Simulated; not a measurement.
**Rb: single points about a listed cell**

A set of self-consistent runs on Rb under further strains and shifts, swapped elements, to map its energy surface near the listed cell.

Program: an electronic-structure code. Level of theory: DFT PBE, scalar-relativistic, plane waves, PAW. These are calculated values, not measurements.

2 further runs of the same task are left out: 2 that didn't finish.

## 1. The system as given

It takes space group Fddd (No. 70, orthorhombic). The conventional cell has a = 4.902 Å, b = 17.709 Å, c = 17.726 Å, α = 90.00°, β = 90.00°, γ = 90.00°.

Coordinates:

```
CELL_PARAMETERS angstrom
0.00000 8.85439 8.86301
2.45116 0.00000 8.86301
2.45116 8.85439 0.00000
ATOMIC_POSITIONS crystal
Rb 0.12998 0.87002 0.12998
Rb 0.12002 0.37998 0.12002
Rb 0.87002 0.12998 0.87002
Rb 0.37998 0.12002 0.37998
```

The structure comes from the Materials Project (structure only).

## 2. Substitution of an element, cell strained: Rb → Cs, first probe

What differs from the listed cell: Cs takes all sites of Rb, and lengths are scaled by 1.065 as a first guess of the size; strain xx, yy, zz, yz, xz, xy = +1.6, +1.6, +1.6, +0.0, +0.0, +0.0 %.

input.yaml reads:

```yaml
crystal:
  lattice:
    - [0.0, 9.5868741923, 9.5962037245]
    - [2.6539350326, 0.0, 9.5962037245]
    - [2.6539350326, 9.5868741923, 0.0]
  atoms:
    - { symbol: Cs, position: [0.12998075, 0.87001925, 0.12998075] }
    - { symbol: Cs, position: [0.12001925, 0.37998075, 0.12001925] }
    - { symbol: Cs, position: [0.87001925, 0.12998075, 0.87001925] }
    - { symbol: Cs, position: [0.37998075, 0.12001925, 0.37998075] }
basis:
  ecutwfc: 420
kpoints:
  mp_grid: { grid: [4, 4, 4] }
hamiltonian:
  xc: pbe
scf:
  occupations: { method: gaussian, width: 0.1 }
output:
  forces: true
  stress: true
  eigenvalues: true
```

The log of the run, cut to the lines that bear on the results:

```text
Warning: RAYON_NUM_THREADS=1 ignored (pool sized by the plan → 1); use --threads N
[...]
Pseudopotentials: kind: paw
Pseudopotential: Cs, paw, valence charge 9, recommended cutoff 420 eV (normal), Cs.paw
Functional definition: PBE
[...]
Crystal: 4 atoms, lattice volume = 488.311 Å³
Basis set: ecut = 420 eV, 9521 PW (Γ), FFT grids on a1−a2−a3, a2, a3, exchange–correlation on 72×144×144 points (8 copies of the dense FFT grid, shifted against one another)
Bands: 22, of which v1, the nominal top of the filled ones, is band 18 counted from 1 (17 counted from 0)
Symmetry: 8 space group operations
Space group: Fddd (ITA 70), of the structure as read, at distance tolerance 7.9e-5 Å
k-points: 18 of 64
[...]
SCF iter   1: F=—  HF=-22682.842429 eV  |F-HF|=—  |Δ(HF+E_count)|=         —  Δρ=6.72e-4  dr2=1.36e-2  ethr=1.77e-3  ⟨swp⟩=8.2  Hψ=2053  notcnv=0
[...]
SCF iter   8: F=-22682.842472 eV  HF=-22682.842472 eV  |F-HF|=1.16e-8  |Δ(HF+E_count)|=   9.68e-8  Δρ=1.72e-6  dr2=4.00e-8  ethr=2.78e-10  ⟨swp⟩=9.3  Hψ=2028  notcnv=0
[...]
SCF converged after 8 iterations
Free energy (F): -22682.842472 eV
[...]
E sigma→0 (E₀):  -22682.834332 eV
Entropy (-TS):   -0.016281 eV (-4.070 meV/atom)
Fermi energy:    2.037002 eV
[...]
--- Forces (eV/Å), atoms counted from 1 ---
  atom   1  Cs    -0.00000000     0.00619684     0.00000000
  atom   2  Cs     0.00000000    -0.00619684     0.00000000
  atom   3  Cs     0.00000000    -0.00619684    -0.00000000
  atom   4  Cs    -0.00000000     0.00619684    -0.00000000
[...]
--- Stress (GPa, compression-positive) ---
        0.008368      -0.000000       0.000000
       -0.000000       0.017334      -0.000000
        0.000000      -0.000000       0.033681
  P = ⅓ Tr σ = 0.0198 GPa (0.198 kbar)
--- Band table (eV; the first three rows and the last of 18) ---
  k-point 0: bands = ["-21.9667", "-21.9602", "-21.9593", "-21.9530", "-8.8711", "-8.8580", "-8.8481", "-8.8335", "-8.7264", "-8.7179", "-8.7178", "-8.7094", "-8.7037", "-8.6946", "-8.6891", "-8.6815", "0.3798", "1.8745", "1.8808", "2.4301", "2.5253", "2.5292"]
[...]
```

It took 8.8 s on 1 thread of an x86-64 CPU, shared host; peak memory 0.66 GiB.

## 3. One element swapped, cell strained: Rb → Cs

Edit input.yaml of step 2 so:

```diff
@@ -13,3 +13,3 @@
 kpoints:
-  mp_grid: { grid: [4, 4, 4] }
+  mp_grid: { grid: [8, 8, 8] }
 hamiltonian:
@@ -22 +22,2 @@
   eigenvalues: true
+  populations: true
```

The log of the run, cut to the lines that bear on the results:

```text
Warning: RAYON_NUM_THREADS=1 ignored (pool sized by the plan → 1); use --threads N
[...]
[... 3 set-up lines as earlier in the session ...]
[...]
Crystal: 4 atoms, lattice volume = 488.311 Å³
Basis set: ecut = 420 eV, 9521 PW (Γ), FFT grids on a1−a2−a3, a2, a3, exchange–correlation on 72×144×144 points (8 copies of the dense FFT grid, shifted against one another)
Bands: 22, of which v1, the nominal top of the filled ones, is band 18 counted from 1 (17 counted from 0)
[... 2 set-up lines as earlier in the session ...]
k-points: 95 of 512
[...]
SCF iter   1: F=—  HF=-22682.848906 eV  |F-HF|=—  |Δ(HF+E_count)|=         —  Δρ=6.44e-4  dr2=1.31e-2  ethr=1.77e-3  ⟨swp⟩=8.1  Hψ=10806  notcnv=0
[...]
SCF iter   8: F=-22682.848921 eV  HF=-22682.848921 eV  |F-HF|=1.28e-8  |Δ(HF+E_count)|=   9.64e-8  Δρ=1.72e-6  dr2=3.94e-8  ethr=2.78e-10  ⟨swp⟩=9.9  Hψ=10872  notcnv=0
[...]
SCF converged after 8 iterations
Free energy (F): -22682.848921 eV
[...]
E sigma→0 (E₀):  -22682.837087 eV
Entropy (-TS):   -0.023668 eV (-5.917 meV/atom)
Fermi energy:    1.998193 eV
[...]
--- Forces (eV/Å), atoms counted from 1 ---
  atom   1  Cs    -0.00000000     0.00636591     0.00000000
  atom   2  Cs     0.00000000    -0.00636591     0.00000000
  atom   3  Cs     0.00000000    -0.00636591     0.00000000
  atom   4  Cs    -0.00000000     0.00636591     0.00000000
[...]
--- Stress (GPa, compression-positive) ---
        0.005383      -0.000000       0.000000
       -0.000000       0.020678      -0.000000
        0.000000      -0.000000       0.037405
  P = ⅓ Tr σ = 0.0212 GPa (0.212 kbar)
--- Band table (eV; the first three rows and the last of 95) ---
[... band rows left out ...]
[...]
--- Löwdin populations: 4 sites ---
  site symbol       q [e]
     0     Cs      8.9480
     1     Cs      8.9480
     2     Cs      8.9480
     3     Cs      8.9480
  spilling = 0.005776 (of n_electrons = 36.000000)
```

Wall time 52 s (1 thread of an x86-64 CPU, shared host); peak memory 1.1 GiB.

Per atom:

```csv
atom,Löwdin electrons
Cs1,8.95
Cs2,8.95
Cs3,8.95
Cs4,8.95
```

The Löwdin counts miss 0.21 of the 36 electrons, which the atomic orbitals do not span, so they are no charges.

## 4. A change within a subgroup

The change: strain xx, yy, zz, yz, xz, xy = -1.0, -3.4, +6.8, +4.3, +0.0, +0.0 %; atoms moved by 0.15 Å root mean square, at most 0.15 Å.

input.yaml reads:

```yaml
crystal:
  lattice:
    - [0.0, 8.9299309048, 9.8405833235]
    - [2.4255712057, 0.3778299677, 9.4631206861]
    - [2.4255712057, 8.5521009371, 0.3774626374]
  atoms:
    - { symbol: Rb, position: [0.1614634324, 0.8380555297, 0.1025561794] }
    - { symbol: Rb, position: [0.0885365676, 0.4119444703, 0.1474438206] }
    - { symbol: Rb, position: [0.8979248585, 0.1025561794, 0.8380555297] }
    - { symbol: Rb, position: [0.3520751415, 0.1474438206, 0.4119444703] }
basis:
  ecutwfc: 420
kpoints:
  mp_grid: { grid: [10, 10, 10] }
hamiltonian:
  xc: pbe
scf:
  occupations: { method: gaussian, width: 0.1 }
output:
  forces: true
  stress: true
  eigenvalues: true
```

The log of the run:

```text
Warning: RAYON_NUM_THREADS=1 ignored (pool sized by the plan → 1); use --threads N
basis.fft_grid_basis auto: the FFT boxes are laid along the combinations [[1, -1, -1], [0, 1, 0], [0, 0, 1]] of the cell's own vectors, 4.851, 9.776 and 8.897 Å long. The dense box has 36×72×60 points. Along the cell's own vectors, as sized, it would have 90×72×60, 2.50 times as many. basis.fft_grid_basis: typed keeps the cell's own vectors: state it where this run's energies or levels are differenced outside the engine with another run's, or held beside a run that keeps those vectors.
Engine: dft, x86_64-unknown-linux-gnu
[... 1 set-up line as earlier in the session ...]
Pseudopotential: Rb, paw, valence charge 9, recommended cutoff 420 eV (normal), Rb.paw
[... 1 set-up line as earlier in the session ...]
  parameter kappa = 0.804
  parameter beta = 0.06672455060314922
  exchange = pbe_x(kappa = kappa, mu = beta*pi^2/3)
  correlation = pbe_c(beta = beta)
Crystal: 4 atoms, lattice volume = 391.909 Å³
Basis set: ecut = 420 eV, 7655 PW (Γ), FFT grids on a1−a2−a3, a2, a3, exchange–correlation on 72×144×120 points (8 copies of the dense FFT grid, shifted against one another)
Bands: 22, of which v1, the nominal top of the filled ones, is band 18 counted from 1 (17 counted from 0)
Symmetry: 4 space group operations
Space group: C2/c (ITA 15), of the structure as read, at distance tolerance 7.3e-5 Å
k-points: 282 of 1000
Non-local potential: Rb, projectors of the file, l = 0: 3, l = 1: 2, l = 2: 2
PAW form: soft (Blöchl's): semilocal exchange-correlation on the pseudo side does not see the compensation charge
PAW one-centre angular grid: Rb, 110 points (default); XC on 64 Gauss nodes
Initial density: superposition of atomic densities (neutral atoms: chi_scale 0, normalization atom), corrected by the library's trained network
Initial wavefunctions: pseudopotential atomic-orbital guess
Functional: x = pbe(κ = 0.804, μ = 0.2195149727645171), c = pbe(β = 0.06672455060314922)
SCF iter   1: F=—  HF=-13069.150727 eV  |F-HF|=—  |Δ(HF+E_count)|=         —  Δρ=6.75e-4  dr2=1.04e-2  ethr=1.77e-3  ⟨swp⟩=15.7  Hψ=30338  notcnv=28  reapply=1
preconditioner: auto → Kerker (q_TF=auto, 1.833 Å⁻¹)  [metal: Δε(μ)=0.004 eV  Ē_g=1.576 eV  σ=0.100 eV  W_gap=0.02  n_scr=44 (ndim 8)  ℏωp=3.8 eV  f_vac=0.000  D(μ)=3.76/eV (n_scr^D=8)]
the mixing steps aren't corrected for partly filled atomic shells, since the memory limit or a GPU had no room for it. The iterations and, of several solutions, the one reached can differ
SCF iter   2: F=—  HF=-13069.151460 eV  |F-HF|=—  |Δ(HF+E_count)|=   7.33e-4  Δρ=5.23e-4  dr2=6.74e-3  ethr=2.88e-5  ⟨swp⟩=4.0  Hψ=13335  notcnv=0  defer=56
SCF iter   3: F=—  HF=-13069.151286 eV  |F-HF|=—  |Δ(HF+E_count)|=   1.74e-4  Δρ=2.69e-4  dr2=1.84e-3  ethr=1.87e-5  ⟨swp⟩=2.6  Hψ=11690  notcnv=0  defer=24
iter 4 solved again at ethr=5.28e-8 eV; its pass at ethr=5.12e-6 eV (dr2=1.90e-5 eV) is discarded
SCF iter   4: F=—  HF=-13069.151386 eV  |F-HF|=—  |Δ(HF+E_count)|=   9.95e-5  Δρ=6.37e-5  dr2=3.37e-5  ethr=5.28e-8  ⟨swp⟩=4.9  Hψ=32375  notcnv=0  defer=5
eigensolver tolerance schedule calibrated: the retry pair's looser diagonalisation under-reported the residual by θ = 0.44 (0.22/decade); ethr = c·dr2/N_el runs at the constant in force after the calibration composes with the one it found (an armed cap, an earlier calibration), c = 2.1e-2
SCF iter   5: F=—  HF=-13069.151397 eV  |F-HF|=—  |Δ(HF+E_count)|=   1.15e-5  Δρ=3.55e-5  dr2=7.86e-6  ethr=1.94e-8  ⟨swp⟩=4.7  Hψ=21050  notcnv=0  defer=4
SCF iter   6: F=—  HF=-13069.151397 eV  |F-HF|=—  |Δ(HF+E_count)|=   2.52e-7  Δρ=9.73e-6  dr2=1.47e-6  ethr=4.53e-9  ⟨swp⟩=3.9  Hψ=16053  notcnv=0  defer=1
SCF iter   7: F=—  HF=-13069.151398 eV  |F-HF|=—  |Δ(HF+E_count)|=   4.28e-7  Δρ=7.28e-6  dr2=5.55e-7  ethr=8.50e-10  ⟨swp⟩=3.9  Hψ=16288  notcnv=0
```

It took 96 s on 1 thread of an x86-64 CPU, shared host.

It was stopped at the time limit.

## 5. Substitution of an element, cell strained: Rb → Cs, first probe

The change: Cs takes all sites of Rb, and lengths are scaled by 1.065 as a first guess of the size; strain xx, yy, zz, yz, xz, xy = -2.1, +0.5, -6.8, +0.0, +0.0, +0.0 %; atoms moved by 0.06 Å root mean square, at most 0.06 Å.

input.yaml reads:

```yaml
crystal:
  lattice:
    - [0.0, 9.4824403673, 8.8030751872]
    - [2.5575408404, 0.0, 8.8030751872]
    - [2.5575408404, 9.4824403673, 0.0]
  atoms:
    - { symbol: Cs, position: [0.1265926001, 0.8734073999, 0.1265926001] }
    - { symbol: Cs, position: [0.1234073999, 0.3765926001, 0.1234073999] }
    - { symbol: Cs, position: [0.8734073999, 0.1265926001, 0.8734073999] }
    - { symbol: Cs, position: [0.3765926001, 0.1234073999, 0.3765926001] }
basis:
  ecutwfc: 420
kpoints:
  mp_grid: { grid: [4, 4, 4] }
hamiltonian:
  xc: pbe
scf:
  occupations: { method: gaussian, width: 0.1 }
output:
  forces: true
  stress: true
  eigenvalues: true
```

The log of the run, cut to the lines that bear on the results:

```text
Warning: RAYON_NUM_THREADS=1 ignored (pool sized by the plan → 1); use --threads N
[...]
[... 3 set-up lines as earlier in the session ...]
[...]
Crystal: 4 atoms, lattice volume = 426.980 Å³
Basis set: ecut = 420 eV, 8391 PW (Γ), FFT grids on a1−a2−a3, a2, a3, exchange–correlation on 72×128×144 points (8 copies of the dense FFT grid, shifted against one another)
Bands: 22, of which v1, the nominal top of the filled ones, is band 18 counted from 1 (17 counted from 0)
[... 1 set-up line as earlier in the session ...]
Space group: Fddd (ITA 70), of the structure as read, at distance tolerance 7.5e-5 Å
k-points: 18 of 64
[...]
SCF iter   1: F=—  HF=-22682.744565 eV  |F-HF|=—  |Δ(HF+E_count)|=         —  Δρ=6.31e-4  dr2=8.13e-3  ethr=1.77e-3  ⟨swp⟩=8.4  Hψ=2102  notcnv=0
[...]
SCF iter   7: F=-22682.746010 eV  HF=-22682.746010 eV  |F-HF|=4.50e-9  |Δ(HF+E_count)|=   7.59e-8  Δρ=1.78e-6  dr2=2.73e-8  ethr=2.78e-10  ⟨swp⟩=9.0  Hψ=1948  notcnv=0
[...]
SCF converged after 7 iterations
Free energy (F): -22682.746010 eV
[...]
E sigma→0 (E₀):  -22682.737813 eV
Entropy (-TS):   -0.016394 eV (-4.098 meV/atom)
Fermi energy:    2.619941 eV
[...]
--- Forces (eV/Å), atoms counted from 1 ---
  atom   1  Cs    -0.00000000     0.04521052     0.00000000
  atom   2  Cs     0.00000000    -0.04521052     0.00000000
  atom   3  Cs     0.00000000    -0.04521052     0.00000000
  atom   4  Cs    -0.00000000     0.04521052    -0.00000000
[...]
--- Stress (GPa, compression-positive) ---
        0.252990      -0.000000       0.000000
       -0.000000       0.116919      -0.000000
        0.000000      -0.000000       0.656513
  P = ⅓ Tr σ = 0.3421 GPa (3.421 kbar)
--- Band table (eV; the first three rows and the last of 18) ---
  k-point 0: bands = ["-21.3495", "-21.3408", "-21.3283", "-21.3200", "-8.3708", "-8.3415", "-8.2653", "-8.2105", "-8.0863", "-8.0830", "-8.0720", "-8.0672", "-8.0639", "-8.0363", "-8.0053", "-7.9916", "0.8292", "2.3471", "2.5814", "2.8620", "3.0825", "3.3513"]
[...]
```

Run time: 6.9 s. Hardware: 1 thread of an x86-64 CPU, shared host; peak memory 0.61 GiB.

## 6. One element swapped, cell strained: Rb → Cs, first probe

What differs from the listed cell: Cs takes all sites of Rb, and lengths are scaled by 1.065 as a first guess of the size; strain xx, yy, zz, yz, xz, xy = -2.8, -4.6, -4.1, +0.0, +0.0, +0.0 %; atoms moved by 0.10 Å root mean square, at most 0.10 Å.

input.yaml reads:

```yaml
crystal:
  lattice:
    - [0.0, 9.0037617511, 9.0570009685]
    - [2.537823253, 0.0, 9.0570009685]
    - [2.537823253, 9.0037617511, 0.0]
  atoms:
    - { symbol: Cs, position: [0.1356276665, 0.8643723335, 0.1356276665] }
    - { symbol: Cs, position: [0.1143723335, 0.3856276665, 0.1143723335] }
    - { symbol: Cs, position: [0.8643723335, 0.1356276665, 0.8643723335] }
    - { symbol: Cs, position: [0.3856276665, 0.1143723335, 0.3856276665] }
basis:
  ecutwfc: 420
kpoints:
  mp_grid: { grid: [4, 4, 4] }
hamiltonian:
  xc: pbe
scf:
  occupations: { method: gaussian, width: 0.1 }
output:
  forces: true
  stress: true
  eigenvalues: true
```

The log of the run, cut to the lines that bear on the results:

```text
[...]
SCF converged after 7 iterations
Free energy (F): -22682.730964 eV
[...]
E sigma→0 (E₀):  -22682.723843 eV
Entropy (-TS):   -0.014242 eV (-3.561 meV/atom)
Fermi energy:    2.775469 eV
[...]
--- Forces (eV/Å), atoms counted from 1 ---
  atom   1  Cs     0.00000000    -0.09240980     0.00000000
  atom   2  Cs     0.00000000     0.09240980     0.00000000
  atom   3  Cs     0.00000000     0.09240980     0.00000000
  atom   4  Cs     0.00000000    -0.09240980     0.00000000
[...]
--- Stress (GPa, compression-positive) ---
        0.419859       0.000000       0.000000
        0.000000       0.472043       0.000000
        0.000000       0.000000       0.427500
  P = ⅓ Tr σ = 0.4398 GPa (4.398 kbar)
--- Band table (eV; the first three rows and the last of 18) ---
  k-point 0: bands = ["-21.1811", "-21.1661", "-21.1658", "-21.1513", "-8.1575", "-8.1427", "-8.1109", "-8.0997", "-7.9328", "-7.9201", "-7.8999", "-7.8856", "-7.8772", "-7.8684", "-7.8549", "-7.8406", "0.9430", "2.5970", "2.6071", "2.9979", "3.3754", "3.3961"]
[...]
```

Run time: 8.2 s. Hardware: 1 thread of an x86-64 CPU, shared host; peak memory 0.6 GiB.

## 7. Summary of results

```
step                                         case  energy (meV/atom)  pressure (GPa)  largest force (eV/Å)  gap on the mesh (eV)
                         listed cell, run earlier                  0             0.0                  0.01                  0.00
   3  one element swapped, cell strained: Rb → Cs                n/a             0.0                  0.01                  0.00
   4                   a change within a subgroup            timeout
```

Energies are counted from the listed cell, with the smearing taken to zero. Other atoms or functionals have another zero of energy (n/a). A gap of 0.00 means none on the mesh at this level.

What this shows: The listed cell carries 0.0 GPa and forces up to 0.01 eV/Å at this level, so it is close to this functional's equilibrium.
